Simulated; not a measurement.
# Cl9GeHSi3: single points with varied inputs, part 2 of 2

Gaussian basis; the settings change from run to run. Earlier steps stand in the parts before.

## (8) revPBE/ANO-RCC-VTZP

Set apart from the defaults: D4 dispersion.

in.yaml reads:

```yaml
crystal:
  periodic: [false, false, false]
  atoms:
    - {symbol: Cl, position_ang: [-2.296015, -0.524311, 2.819553]}
    - {symbol: Si, position_ang: [-0.491414, -0.950104, 1.977407]}
    - {symbol: Cl, position_ang: [0.954445, 0.094832, 2.954732]}
    - {symbol: Cl, position_ang: [-0.125096, -2.941531, 2.193914]}
    - {symbol: Ge, position_ang: [-0.507270, -0.365954, -0.324910]}
    - {symbol: Si, position_ang: [-0.938483, 1.958010, -0.560863]}
    - {symbol: Cl, position_ang: [-0.966742, 2.468921, -2.531952]}
    - {symbol: Cl, position_ang: [-2.744231, 2.421453, 0.258617]}
    - {symbol: Cl, position_ang: [0.507037, 3.038103, 0.377893]}
    - {symbol: Si, position_ang: [1.589210, -0.898698, -1.306129]}
    - {symbol: Cl, position_ang: [1.578309, -0.419901, -3.285440]}
    - {symbol: Cl, position_ang: [1.964680, -2.891539, -1.120290]}
    - {symbol: Cl, position_ang: [3.076158, 0.139995, -0.385429]}
    - {symbol: H, position_ang: [-1.613588, -1.158375, -1.038301]}
basis:
  gaussian: {orbitals: ANO-RCC-VTZP}
hamiltonian: {xc: {name: revPBE}, dispersion: d4}
output: {forces: true}
```

Run with:

```console
dft run in.yaml --threads 11 --pin off --events-out ev --progress --plain --max-ram 174080MiB --backend cuda --devices 0, --max-vram 75GiB
```

Standard output, shortened:

```text
Functional definition: revPBE
  name "revPBE"
  cite "Zhang & Yang, Phys. Rev. Lett. 80, 890 (1998) doi:10.1103/PhysRevLett.80.890"
  cite "Perdew, Burke & Ernzerhof, Phys. Rev. Lett. 77, 3865 (1996) doi:10.1103/PhysRevLett.77.3865"
[...]
4462 factors; their error is unknown
[...]
mean field -193854.70879797 eV, -7124.0291488845 hartree, gradient 3.9e-5 eV, S^2 0.000000; 0 other end points of the search recorded, 0 dependent functions left out
[...]
reference -193854.70891502 eV, -7124.0291531859 hartree; 114, 114 occupied and 351, 351 virtual orbitals, 4462 factors
Total energy: -193857.16382029 eV, -7124.1193692906 hartree
Relativity: scalar
Atom 0 at    -2.296015    -0.524311     2.819553 Å, force    -0.460342     0.114887     0.205291 eV/Å
Atom 1 at    -0.491414    -0.950104     1.977407 Å, force     0.004265     0.098653    -0.366553 eV/Å
[...]
Atom 4 at    -0.507270    -0.365954    -0.324910 Å, force    -0.036951    -0.026757    -0.024473 eV/Å
Atom 5 at    -0.938483     1.958010    -0.560863 Å, force     0.076301    -0.369580     0.041851 eV/Å
Atom 6 at    -0.966742     2.468921    -2.531952 Å, force    -0.002784     0.119870    -0.502750 eV/Å
Atom 7 at    -2.744231     2.421453     0.258617 Å, force    -0.458478     0.107854     0.213647 eV/Å
Atom 8 at     0.507037     3.038103     0.377893 Å, force     0.364751     0.251667     0.236176 eV/Å
Atom 9 at     1.589210    -0.898698    -1.306129 Å, force    -0.331293     0.089965     0.162080 eV/Å
Atom 10 at     1.578309    -0.419901    -3.285440 Å, force    -0.011499     0.128000    -0.500259 eV/Å
Atom 11 at     1.964680    -2.891539    -1.120290 Å, force     0.087277    -0.506309     0.054533 eV/Å
Atom 12 at     3.076158     0.139995    -0.385429 Å, force     0.355245     0.264046     0.238590 eV/Å
Atom 13 at    -1.613588    -1.158375    -1.038301 Å, force    -0.043983    -0.031745    -0.028334 eV/Å
Dipole moment:    -0.101245    -0.073223    -0.065552 e Å
```

It took 8.5 s on 1 × H100 with 11 threads of AMD EPYC 7R13, shared host.

Largest force 0.517 eV/Å, dipole 0.68 D.

## (9) PBEsol/def2-TZVP

This run has high accuracy.

in.yaml: that of step 8 with these lines changed.

```diff
@@ -18,4 +18,5 @@
 basis:
-  gaussian: {orbitals: ANO-RCC-VTZP}
-hamiltonian: {xc: {name: revPBE}, dispersion: d4}
+  gaussian: {orbitals: def2-TZVP}
+hamiltonian: {xc: {name: PBEsol}}
+accuracy: high
 output: {forces: true}
```

Same command.

Standard output, shortened:

```text
Functional definition: PBEsol
  name "PBEsol"
  cite "Perdew et al., Phys. Rev. Lett. 100, 136406 (2008) doi:10.1103/PhysRevLett.100.136406"
  cite "Perdew, Burke & Ernzerhof, Phys. Rev. Lett. 77, 3865 (1996) doi:10.1103/PhysRevLett.77.3865"
  parent pbesol
[...]
8213 factors; integrals over basis functions are off by at most 1.7e-7 eV
[...]
mean field -192572.57535308 eV, -7076.9116138458 hartree, gradient 2.4e-8 eV, S^2 0.000000; 0 other end points of the search recorded, 0 dependent functions left out
[...]
reference -192572.57535785 eV, -7076.9116140214 hartree; 114, 114 occupied and 384, 384 virtual orbitals, 8213 factors
Total energy: -192572.57535785 eV, -7076.9116140214 hartree
Atom 0 at    -2.296015    -0.524311     2.819553 Å, force    -0.140151     0.024388     0.072549 eV/Å
Atom 1 at    -0.491414    -0.950104     1.977407 Å, force    -0.007557     0.035508    -0.162168 eV/Å
[...]
Atom 4 at    -0.507270    -0.365954    -0.324910 Å, force     0.142159     0.101725     0.091432 eV/Å
Atom 5 at    -0.938483     1.958010    -0.560863 Å, force     0.023055    -0.164196     0.011539 eV/Å
Atom 6 at    -0.966742     2.468921    -2.531952 Å, force    -0.011261     0.047246    -0.152222 eV/Å
Atom 7 at    -2.744231     2.421453     0.258617 Å, force    -0.143248     0.043915     0.055949 eV/Å
Atom 8 at     0.507037     3.038103     0.377893 Å, force     0.105673     0.097336     0.068769 eV/Å
Atom 9 at     1.589210    -0.898698    -1.306129 Å, force    -0.150367     0.031639     0.062989 eV/Å
Atom 10 at     1.578309    -0.419901    -3.285440 Å, force     0.005696     0.028472    -0.156705 eV/Å
Atom 11 at     1.964680    -2.891539    -1.120290 Å, force     0.034194    -0.155802     0.004082 eV/Å
Atom 12 at     3.076158     0.139995    -0.385429 Å, force     0.126634     0.074389     0.062744 eV/Å
Atom 13 at    -1.613588    -1.158375    -1.038301 Å, force    -0.114672    -0.082303    -0.073889 eV/Å
Dipole moment:    -0.105271    -0.076058    -0.068109 e Å
```

Run time: 10 s. Hardware: 1 × H100 with 11 threads of AMD EPYC 7R13, shared host; peak host memory 2.1 GiB.

Largest force 0.197 eV/Å, dipole 0.70 D.

## (10) wB97/6-31G

in.yaml: that of step 9 with these lines changed.

```diff
@@ -18,5 +18,4 @@
 basis:
-  gaussian: {orbitals: def2-TZVP}
-hamiltonian: {xc: {name: PBEsol}}
-accuracy: high
+  gaussian: {orbitals: 6-31G}
+hamiltonian: {xc: {name: wB97}}
 output: {forces: true}
```

Run with:

```console
dft run in.yaml --threads 11 --pin off --events-out ev --progress --plain --max-ram 174080MiB --backend cpu
```

Standard output, shortened:

```text
Functional definition: wB97
  name "wB97"
  cite "Chai & Head-Gordon, J. Chem. Phys. 128, 084106 (2008) doi:10.1063/1.2834918"
  cite "Becke, J. Chem. Phys. 107, 8554 (1997) doi:10.1063/1.475007"
[...]
  # The coefficients of nought are those of the uniform gas.
[...]
      + integral(e_c_pw_opposite_spin*poly(b97_u_opposite, 1, cos1, cos2, cos3, cos4))
2722 factors; their error is unknown
830 factors; integrals over basis functions are off by at most 5.6e-6 eV
[...]
mean field -192861.07542105 eV, -7087.5137957915 hartree, gradient 2.3e-5 eV, S^2 0.000000; 0 other end points of the search recorded, 0 dependent functions left out
[...]
reference -192861.07540650 eV, -7087.5137952568 hartree; 114, 114 occupied and 73, 73 virtual orbitals, 2722 factors
Total energy: -192861.07540650 eV, -7087.5137952568 hartree
[...]
Atom 4 at    -0.507270    -0.365954    -0.324910 Å, force    -0.160074    -0.114934    -0.102233 eV/Å
Atom 5 at    -0.938483     1.958010    -0.560863 Å, force     0.337532    -2.022275     0.180299 eV/Å
Atom 6 at    -0.966742     2.468921    -2.531952 Å, force    -0.016630     0.493961    -2.153280 eV/Å
Atom 7 at    -2.744231     2.421453     0.258617 Å, force    -1.965408     0.442332     0.907058 eV/Å
Atom 8 at     0.507037     3.038103     0.377893 Å, force     1.622671     1.150798     1.053006 eV/Å
Atom 9 at     1.589210    -0.898698    -1.306129 Å, force    -1.836608     0.432246     0.821392 eV/Å
Atom 10 at     1.578309    -0.419901    -3.285440 Å, force    -0.070344     0.542808    -2.139730 eV/Å
Atom 11 at     1.964680    -2.891539    -1.120290 Å, force     0.353264    -2.168069     0.233326 eV/Å
Atom 12 at     3.076158     0.139995    -0.385429 Å, force     1.610293     1.171128     1.050516 eV/Å
Atom 13 at    -1.613588    -1.158375    -1.038301 Å, force     0.132372     0.094937     0.085570 eV/Å
Dipole moment:    -0.310004    -0.223583    -0.200476 e Å
```

Run time: 7.5 s. Hardware: 11 threads of AMD EPYC 7R13, shared host.

Largest force 2.251 eV/Å, dipole 2.07 D.

## (11) All runs side by side

```tsv
level	charge	multiplicity	geometry	functions	energy (eV)	time
r2SCAN0/def2-mTZVPP	0	1	shaken	365	-192874.945	7.5 s
PBE0/aug-cc-pVDZ	0	1	shaken	369	-192831.625	6 s
PBE-QIDH/def2-SVP	0	1	relaxed	253	-192739.514	19 s
revPBE0/def2-TZVPP	0	1	shaken	566	-192863.639	6.5 s
wB97M-V/pcseg-2	0	1	shaken	465	-192880.644	8 s
CAM-B3LYP/pcseg-2	-1	2	relaxed	465	-192900.035	15 s
revPBE/ANO-RCC-VTZP	0	1	relaxed	465	-193857.164	8.5 s
PBEsol/def2-TZVP	0	1	relaxed	498	-192572.575	10 s
wB97/6-31G	0	1	relaxed	187	-192861.075	7.5 s
```

## (12) Summary of results

The summary covers parts 1 to 2.

| quantity | value |
| --- | --- |
| runs | 9 |
| quickest | PBE0/aug-cc-pVDZ, 6 s |
| slowest | PBE-QIDH/def2-SVP, 19 s |
| spread of total energies, same state and geometry | 1284.6 eV |
| dipole, same state and geometry | 0.68 to 2.07 D |

Run time spans a factor of 3, from PBE0/aug-cc-pVDZ to PBE-QIDH/def2-SVP. The jobs differ in tasks and options as well as level. The totals spread over 1285 eV; they can't be compared across methods or bases. Some of these runs are scalar-relativistic and others not, which shifts the totals of all-electron atoms past neon by eV; core potentials, where a basis has them, take the core out of the total altogether. At the PBE0-D4/def2-TZVP geometry and in the same state, runs without warnings or point charges leave forces up to 2.25 eV/Å (wB97/6-31G), against 6.2 eV/Å where the atoms were moved. At that geometry and state the dipole changes by 206 % between the lowest and highest value.
